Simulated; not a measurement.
**Molecular dynamics of Na₅P₂S₈, charge -1**

The input (input.yaml):

```yaml
accuracy: low
crystal:
  lattice:
    - [6.923691, 0.0, 0.0]
    - [0.0, 6.923691, 0.0]
    - [0.0, 0.0, 7.077141]
  atoms:
    - { symbol: Na, position: [0.37422919, 0.48920321, 0.50573867] }
    - { symbol: Na, position: [0.51169963, -0.02895323, 0.35708422] }
    - { symbol: Na, position: [0.47271994, 0.02040175, -0.07546776] }
    - { symbol: Na, position: [-0.04066084, 0.50463859, 1.06389589] }
    - { symbol: Na, position: [-0.02491533, -0.00177176, 0.04153064] }
    - { symbol: P, position: [-0.00375108, -0.00410496, 0.50630384] }
    - { symbol: P, position: [0.47403511, 0.49746773, -0.00014813] }
    - { symbol: S, position: [0.34926103, 0.29317694, 0.18330064] }
    - { symbol: S, position: [0.28857167, 0.67481644, 0.87789466] }
    - { symbol: S, position: [0.65061169, 0.39182734, 0.80837363] }
    - { symbol: S, position: [0.81627149, 0.18529182, 0.31636645] }
    - { symbol: S, position: [0.14885434, 0.79133042, 0.36894135] }
    - { symbol: S, position: [0.63002163, 0.65074035, 0.2050604] }
    - { symbol: S, position: [0.17900264, 0.16706108, 0.66323425] }
    - { symbol: S, position: [0.75595648, 0.86398657, 0.6477662] }
total_charge: -1
basis:
  ecutwfc: 420.0
kpoints:
  mp_grid: { grid: [1, 1, 1] }
hamiltonian:
  xc: pbe
  dispersion: d3bj
scf:
  occupations: { method: fermi_dirac, width: 0.05 }
  lower_state_search: "off"
md:
  timestep: 2
  n_steps: 400
  ensemble: nvt_langevin
  temperature: 910.0
  initial_velocities: maxwell_boltzmann
  seed: 145699
  friction: 0.005
```

Command:

```bash
$ dft run input.yaml --threads 1 --pin off --max-ram 3072MiB --backend cpu --events-out ev --progress --plain --runs-dir out
```

It goes on from the last frame of an earlier run, with new velocities.

Output, in part (step lines):

```
md step     0: t =     0.00 fs  T =   849.3 K  F+E_penalty+E_count = -16169.78553270 eV  E_kin = 1.646772 eV  (10 SCF iters)
md step     1: t =     2.00 fs  T =   914.0 K  F+E_penalty+E_count = -16169.79414788 eV  E_kin = 1.772162 eV  (8 SCF iters)
md step     2: t =     4.00 fs  T =   816.7 K  F+E_penalty+E_count = -16169.80923483 eV  E_kin = 1.583531 eV  (8 SCF iters)
md step     3: t =     6.00 fs  T =   909.4 K  F+E_penalty+E_count = -16169.83334189 eV  E_kin = 1.763146 eV  (7 SCF iters)
md step     4: t =     8.00 fs  T =   951.0 K  F+E_penalty+E_count = -16169.86339462 eV  E_kin = 1.843885 eV  (8 SCF iters)
md step     5: t =    10.00 fs  T =   918.2 K  F+E_penalty+E_count = -16169.89329891 eV  E_kin = 1.780220 eV  (5 SCF iters)
md step     6: t =    12.00 fs  T =   955.8 K  F+E_penalty+E_count = -16169.91737505 eV  E_kin = 1.853134 eV  (5 SCF iters)
md step     7: t =    14.00 fs  T =   982.4 K  F+E_penalty+E_count = -16169.92947772 eV  E_kin = 1.904723 eV  (6 SCF iters)
[... lines left out ...]
md step   399: t =   798.00 fs  T =   899.9 K  F+E_penalty+E_count = -16169.15603301 eV  E_kin = 1.744744 eV  (6 SCF iters)
md step   400: t =   800.00 fs  T =   867.7 K  F+E_penalty+E_count = -16169.04155599 eV  E_kin = 1.682311 eV  (8 SCF iters)
```

The steps, from the saved trajectory:

```csv
time (fs),T (K),potential energy less start (eV)
0.0,849,0.000
26.0,1049,-0.106
52.0,858,0.319
78.0,857,0.010
104.0,1030,-0.259
130.0,766,0.085
156.0,833,0.045
182.0,814,-0.043
208.0,610,0.452
234.0,760,0.212
260.0,999,-0.396
286.0,910,-0.243
312.0,759,0.092
338.0,921,-0.193
364.0,521,0.531
390.0,651,0.122
416.0,601,0.363
442.0,786,-0.006
468.0,1063,-0.145
494.0,900,0.042
520.0,713,0.514
546.0,989,0.042
572.0,913,0.345
598.0,1103,-0.020
624.0,1050,-0.312
650.0,764,0.586
676.0,871,0.659
702.0,1383,-0.261
728.0,982,0.618
754.0,852,1.218
780.0,1421,-0.032
```

The run went to its last step. A run of 0.8 ps of so small a system gives no equilibrium averages. Limits of this set-up: coarse k mesh, low accuracy level, charged cell in a uniform background, uncorrected.

Mean squared displacements from the first frame to the last, about the centre of mass: Na 0.81 Å², P 0.01 Å², S 0.25 Å².

Last frame:

```xyz
15
Lattice="6.9237 0.0000 0.0000 0.0000 6.9237 0.0000 0.0000 0.0000 7.0771" Properties=species:S:1:pos:R:3
Na 4.066 2.544 3.206
Na 3.669 -1.021 3.438
Na 3.092 -0.655 -0.394
Na 0.339 2.138 6.798
Na -0.180 -1.220 -0.229
P 0.334 -0.733 3.352
P 3.699 2.626 -0.277
S 2.467 1.879 1.306
S 2.395 3.603 5.764
S 4.908 1.498 5.763
S 6.059 0.449 2.211
S 1.626 5.037 2.099
S 4.844 3.940 0.839
S 1.262 0.658 4.336
S 6.047 5.121 4.744
```

Time of the run: 8.9 min on 1 thread of Arm Neoverse V2, on a shared host, peak memory 0.42 GiB.
